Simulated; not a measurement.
# A two-dimensional sheet of Sc₂C: thickness against lattice constant

How does the energy of a two-dimensional sheet of Sc₂C (3 atoms in the cell) change over two coordinates at once? A grid of runs gives the map.

Program: an electronic-structure code. Level of theory: DFT PBE+D3(BJ), scalar-relativistic, plane waves, PAW. These are calculated values, not measurements.

20 further runs of the same task are left out: 20 set aside as unsound or not needed.

### Step 1. The structure to begin with

Symmetry: P-3m1, No. 164, trigonal system. The conventional cell has a = 3.287 Å, b = 3.287 Å, c = 5.569 Å, α = 90.00°, β = 90.00°, γ = 120.00°. Sc (site symmetry 3m) is surrounded by 3 C at 2.26 Å. Around C (site symmetry -3m) lie 6 Sc at 2.26 Å.

Structure file:

```cif
data_structure
_symmetry_space_group_name_H-M 'P-3m1'
_symmetry_Int_Tables_number 164
_cell_length_a 3.2870
_cell_length_b 3.2870
_cell_length_c 5.5688
_cell_angle_alpha 90.000
_cell_angle_beta 90.000
_cell_angle_gamma 120.000
_cell_volume 52.11
loop_
_atom_site_label
_atom_site_type_symbol
_atom_site_symmetry_multiplicity
_atom_site_Wyckoff_symbol
_atom_site_fract_x
_atom_site_fract_y
_atom_site_fract_z
_atom_site_occupancy
Sc1 Sc 2 d 0.66667 0.33333 0.72102 1
C1 C 1 b 0.00000 0.00000 0.50000 1
```

It goes back to an entry of the Materials Project, which need not be the stable form.

It is the result of an earlier relaxation at this level (volume 17.37 Å³/atom; gap on the mesh: none (metal)).

### Step 2. The grid

Atoms count from 1 in the order of the input.

The lattice constant and the thickness of a sheet are varied, nothing relaxed.

- lattice constant a of the sheet (both vectors scaled alike): 7 values from 3.153 to 3.416 Å
- thickness: height of Sc3 above Sc1, all heights scaled alike: 7 values from 2.311 to 2.565 Å

Nothing else is relaxed. Points are written as (first, second).

Below, 8 of the grid's runs; all are launched alike.

### Step 3. The run at (3.153 Å, 2.311 Å)

The sheet is isolated along c: the input cuts the Coulomb interaction between periodic copies.

input.yaml reads:

```yaml
crystal:
  lattice:
    - [3.153, 0.0, 0.0]
    - [-1.5765, 2.7305780981, 0.0]
    - [0.0, 0.0, 30.9232404882]
  atoms:
    - { symbol: Sc, position: [0.3333333333, 0.6666666667, 0.4626332822] }
    - { symbol: C, position: [0.0, 0.0, 0.5] }
    - { symbol: Sc, position: [0.6666666667, 0.3333333333, 0.5373667178] }
  periodic: [true, true, false]
basis:
  ecutwfc: 420
kpoints:
  mp_grid: { grid: [15, 15, 1] }
hamiltonian:
  xc: pbe
  dispersion: d3bj
scf:
  occupations: { method: gaussian, width: 0.1 }
output:
  forces: true
  stress: true
  eigenvalues: true
  write_density: true
  write_potential: true
  elf: true
  volumetric_format: npy
```

On the command line:

```sh
> dft run input.yaml --threads 1 --pin off --max-ram 3072MiB --backend cpu --events-out ev --progress --plain --runs-dir out
```

What it wrote, shortened:

```text
Warning: RAYON_NUM_THREADS=1 ignored (pool sized by the plan → 1); use --threads N
[...]
Pseudopotentials: kind: paw
Pseudopotential: Sc, paw, valence charge 11, recommended cutoff 420 eV (normal), Sc.paw
Pseudopotential: C, paw, valence charge 4, recommended cutoff 420 eV (normal), C.paw
Functional definition: PBE
[...]
Crystal: 3 atoms, lattice volume = 266.234 Å³
Basis set: ecut = 420 eV, 5143 PW (Γ), exchange–correlation on 48×48×432 points (8 copies of the dense FFT grid, shifted against one another)
Bands: 17, of which v1, the nominal top of the filled ones, is band 13 counted from 1 (12 counted from 0)
Symmetry: 12 space group operations
Space group: P-3m1 (ITA 164), of the structure as read, at distance tolerance 6.4e-5 Å
k-points: 27 of 225
[...]
SCF iter   1: F=—  HF=-4523.042736 eV  |F-HF|=—  |Δ(HF+E_count)|=         —  Δρ=3.01e-3  dr2=8.09e-2  ethr=1.77e-3  ⟨swp⟩=8.7  Hψ=3124  notcnv=0
[...]
SCF iter   8: F=-4523.037372 eV  HF=-4523.037372 eV  |F-HF|=2.35e-7  |Δ(HF+E_count)|=   4.93e-7  Δρ=4.03e-6  dr2=5.44e-8  ethr=3.85e-10  ⟨swp⟩=15.0  Hψ=5235  notcnv=0
[...]
WARN: The input density's exchange-correlation potential varies sharply where the density is thin. Do not read a vacuum level from v_tot or v_xc, or from such a field of the output density. On a cell that repeats whose density bears no net charge and no dipole along the vacuum's axis use [...]
SCF converged after 8 iterations
Free energy (F): -4523.037372 eV
[...]
E sigma→0 (E₀):  -4523.029016 eV
Entropy (-TS):   -0.016712 eV (-5.571 meV/atom)
Fermi energy:    -4.208899 eV
[...]
--- Forces (eV/Å), atoms counted from 1 ---
  atom   1  Sc    -0.00000000     0.00000000    -1.97697953
  atom   2  C     -0.00000000     0.00000000     0.00000000
  atom   3  Sc     0.00000000    -0.00000000     1.97697953
[...]
--- 2D stress c σ (N/m, compression-positive) ---
        9.617368       0.000000       0.000000
        0.000000       9.617368       0.000000
        0.000000       0.000000       0.000000
  P = ½ c Tr σ = 9.6174 N/m
--- Band table (eV; the first three rows and the last of 27) ---
  k-point 0: bands = ["-53.0150", "-52.8998", "-32.0593", "-31.4857", "-31.4451", "-31.4451", "-31.3724", "-31.3724", "-14.6146", "-8.9077", "-6.1195", "-6.1195", "-5.2248", "-4.6503", "-2.6691", "-2.4262", "-2.4262"]
[...]
```

It took 4 s on 1 thread of AMD EPYC 9R45 (Zen 5), shared host; peak memory 0.55 GiB.

This gives work function 4.21 eV.

Density in a lattice plane of the grid's cell (edges 3.15 and 30.92 Å, at 0.000 of the third edge), which holds C.

Ten even steps from ' ' (0.00 e/Å³) to '@' (1.72 e/Å³):
```
            
            
            
            
            
            
            
            
    ..::..  
@@##::..::##
    ..::..  
            
            
            
            
            
            
            
            
            
```
Columns run along the first of these edges and rows up along the second, over one cell in 6 and 20 even steps from the bottom left corner. Atoms in the plane (fractional): C at (0.00, 0.50).

ELF in the same plane.

Ten even steps from '0' (0.00) to '9' (0.71):
```
000000
000000
000000
000000
000000
000000
111111
987678
731313
098289
731313
987678
111111
000000
000000
000000
000000
000000
000000
000000
```
Columns run along the first of these edges and rows up along the second, over one cell in 6 and 20 even steps from the bottom left corner. Atoms in the plane (fractional): C at (0.00, 0.50).

Both are smooth fields of the valence electrons: close to the nuclei they are not physical.

The highest ELF values outside the cores: 0.82 in the shell around C, 0.7 Å from C; 0.69 outside the outer layer, 2.5 Å from Sc.

### Step 4. The run at (3.153 Å, 2.396 Å)

input.yaml reads:

```yaml
crystal:
  lattice:
    - [3.153, 0.0, 0.0]
    - [-1.5765, 2.7305780981, 0.0]
    - [0.0, 0.0, 30.9232404882]
  atoms:
    - { symbol: Sc, position: [0.3333333333, 0.6666666667, 0.4612589114] }
    - { symbol: C, position: [0.0, 0.0, 0.5] }
    - { symbol: Sc, position: [0.6666666667, 0.3333333333, 0.5387410886] }
  periodic: [true, true, false]
basis:
  ecutwfc: 420
kpoints:
  mp_grid: { grid: [15, 15, 1] }
hamiltonian:
  xc: pbe
  dispersion: d3bj
scf:
  occupations: { method: gaussian, width: 0.1 }
output:
  forces: true
  stress: true
  eigenvalues: true
```

On the command line:

```sh
> dft run input.yaml --threads 1 --pin off --max-ram 3072MiB --backend cpu --events-out ev --progress --plain --runs-dir out
```

What it wrote, shortened:

```text
Warning: RAYON_NUM_THREADS=1 ignored (pool sized by the plan → 1); use --threads N
[...]
[... 4 set-up lines as earlier in the session ...]
[...]
Crystal: 3 atoms, lattice volume = 266.234 Å³
Basis set: ecut = 420 eV, 5143 PW (Γ), exchange–correlation on 48×48×432 points (8 copies of the dense FFT grid, shifted against one another)
Bands: 17, of which v1, the nominal top of the filled ones, is band 13 counted from 1 (12 counted from 0)
[... 2 set-up lines as earlier in the session ...]
k-points: 27 of 225
[...]
SCF iter   1: F=—  HF=-4523.171501 eV  |F-HF|=—  |Δ(HF+E_count)|=         —  Δρ=2.55e-3  dr2=4.48e-2  ethr=1.77e-3  ⟨swp⟩=8.6  Hψ=3100  notcnv=0
[...]
SCF iter   8: F=-4523.170217 eV  HF=-4523.170217 eV  |F-HF|=6.67e-8  |Δ(HF+E_count)|=   2.47e-7  Δρ=3.90e-6  dr2=4.78e-8  ethr=3.85e-10  ⟨swp⟩=10.4  Hψ=2666  notcnv=0
[...]
SCF converged after 8 iterations
Free energy (F): -4523.170217 eV
[...]
E sigma→0 (E₀):  -4523.162827 eV
Entropy (-TS):   -0.014780 eV (-4.927 meV/atom)
Fermi energy:    -4.210622 eV
[...]
--- Forces (eV/Å), atoms counted from 1 ---
  atom   1  Sc    -0.00000000     0.00000000    -1.14862861
  atom   2  C     -0.00000000    -0.00000000     0.00000000
  atom   3  Sc     0.00000000    -0.00000000     1.14862861
[...]
--- 2D stress c σ (N/m, compression-positive) ---
        7.702038       0.000000       0.000000
       -0.000000       7.702038       0.000000
        0.000000       0.000000       0.000000
  P = ½ c Tr σ = 7.7020 N/m
--- Band table (eV; the first three rows and the last of 27) ---
  k-point 0: bands = ["-53.0943", "-53.0054", "-32.0834", "-31.5933", "-31.5221", "-31.5221", "-31.4673", "-31.4673", "-14.5956", "-8.8472", "-5.8817", "-5.8817", "-5.2982", "-4.6309", "-2.9016", "-2.3891", "-2.3891"]
[...]
```

Wall time 3.1 s (1 thread of AMD EPYC 9R45 (Zen 5), shared host); peak memory 0.55 GiB.

Read from this run: work function 4.21 eV.

### Step 5. Point (3.197 Å, 2.396 Å)

input.yaml, as its differences from that of step 4:

```diff
@@ -2,4 +2,4 @@
   lattice:
-    - [3.153, 0.0, 0.0]
-    - [-1.5765, 2.7305780981, 0.0]
+    - [3.197, 0.0, 0.0]
+    - [-1.5985, 2.7686832159, 0.0]
     - [0.0, 0.0, 30.9232404882]
```

On the command line:

```sh
> dft run input.yaml --threads 1 --pin off --max-ram 3072MiB --backend cpu --events-out ev --progress --plain --runs-dir out
```

What it wrote, shortened:

```text
[...]
SCF converged after 8 iterations
Free energy (F): -4523.266463 eV
[...]
E sigma→0 (E₀):  -4523.258799 eV
Entropy (-TS):   -0.015329 eV (-5.110 meV/atom)
Fermi energy:    -4.179092 eV
[...]
--- Forces (eV/Å), atoms counted from 1 ---
  atom   1  Sc    -0.00000000     0.00000000    -0.85360106
  atom   2  C      0.00000000     0.00000000     0.00000000
  atom   3  Sc     0.00000000    -0.00000000     0.85360106
[...]
--- 2D stress c σ (N/m, compression-positive) ---
        5.093343       0.000000       0.000000
       -0.000000       5.093343       0.000000
        0.000000       0.000000       0.000000
  P = ½ c Tr σ = 5.0933 N/m
--- Band table (eV; the first three rows and the last of 27) ---
  k-point 0: bands = ["-53.1684", "-53.0859", "-32.1339", "-31.6809", "-31.6155", "-31.6155", "-31.5611", "-31.5611", "-14.5343", "-8.7472", "-5.8775", "-5.8775", "-5.2596", "-4.5788", "-2.8324", "-2.4317", "-2.4317"]
[...]
```

Wall time 2.9 s (1 thread of AMD EPYC 9R45 (Zen 5), shared host); peak memory 0.56 GiB.

This gives work function 4.18 eV.

### Step 6. Point (3.284 Å, 2.311 Å)

input.yaml reads:

```yaml
crystal:
  lattice:
    - [3.284, 0.0, 0.0]
    - [-1.642, 2.844027426, 0.0]
    - [0.0, 0.0, 30.9232404882]
  atoms:
    - { symbol: Sc, position: [0.3333333333, 0.6666666667, 0.4626332822] }
    - { symbol: C, position: [0.0, 0.0, 0.5] }
    - { symbol: Sc, position: [0.6666666667, 0.3333333333, 0.5373667178] }
  periodic: [true, true, false]
basis:
  ecutwfc: 420
kpoints:
  mp_grid: { grid: [15, 15, 1] }
hamiltonian:
  xc: pbe
  dispersion: d3bj
scf:
  occupations: { method: gaussian, width: 0.1 }
output:
  forces: true
  stress: true
  eigenvalues: true
```

On the command line:

```sh
> dft run input.yaml --threads 1 --pin off --max-ram 3072MiB --backend cpu --events-out ev --progress --plain --runs-dir out
```

What it wrote, shortened:

```text
Warning: RAYON_NUM_THREADS=1 ignored (pool sized by the plan → 1); use --threads N
[...]
[... 4 set-up lines as earlier in the session ...]
[...]
Crystal: 3 atoms, lattice volume = 288.816 Å³
Basis set: ecut = 420 eV, 5731 PW (Γ), exchange–correlation on 48×48×432 points (8 copies of the dense FFT grid, shifted against one another)
Bands: 17, of which v1, the nominal top of the filled ones, is band 13 counted from 1 (12 counted from 0)
[... 1 set-up line as earlier in the session ...]
Space group: P-3m1 (ITA 164), of the structure as read, at distance tolerance 6.6e-5 Å
k-points: 27 of 225
[...]
SCF iter   1: F=—  HF=-4523.305289 eV  |F-HF|=—  |Δ(HF+E_count)|=         —  Δρ=3.06e-3  dr2=8.22e-2  ethr=1.77e-3  ⟨swp⟩=8.5  Hψ=2999  notcnv=0
[...]
SCF iter   8: F=-4523.298482 eV  HF=-4523.298482 eV  |F-HF|=1.60e-7  |Δ(HF+E_count)|=   4.07e-7  Δρ=3.12e-6  dr2=3.80e-8  ethr=3.85e-10  ⟨swp⟩=10.8  Hψ=2726  notcnv=0
[...]
SCF converged after 8 iterations
Free energy (F): -4523.298482 eV
[...]
E sigma→0 (E₀):  -4523.288444 eV
Entropy (-TS):   -0.020075 eV (-6.692 meV/atom)
Fermi energy:    -4.090217 eV
[...]
--- Forces (eV/Å), atoms counted from 1 ---
  atom   1  Sc     0.00000000     0.00000000    -0.93052382
  atom   2  C     -0.00000000     0.00000000     0.00000000
  atom   3  Sc     0.00000000    -0.00000000     0.93052382
[...]
--- 2D stress c σ (N/m, compression-positive) ---
        2.262763       0.000000       0.000000
        0.000000       2.262763       0.000000
        0.000000       0.000000       0.000000
  P = ½ c Tr σ = 2.2628 N/m
--- Band table (eV; the first three rows and the last of 27) ---
  k-point 0: bands = ["-53.2084", "-53.1167", "-32.1797", "-31.7262", "-31.6873", "-31.6873", "-31.6170", "-31.6170", "-14.4114", "-8.5698", "-6.0452", "-6.0452", "-5.1030", "-4.4808", "-2.5354", "-2.5354", "-2.4615"]
[...]
```

Wall time 3.1 s (1 thread of AMD EPYC 9R45 (Zen 5), shared host); peak memory 0.56 GiB.

This gives work function 4.09 eV.

[end of part 1 of 2]
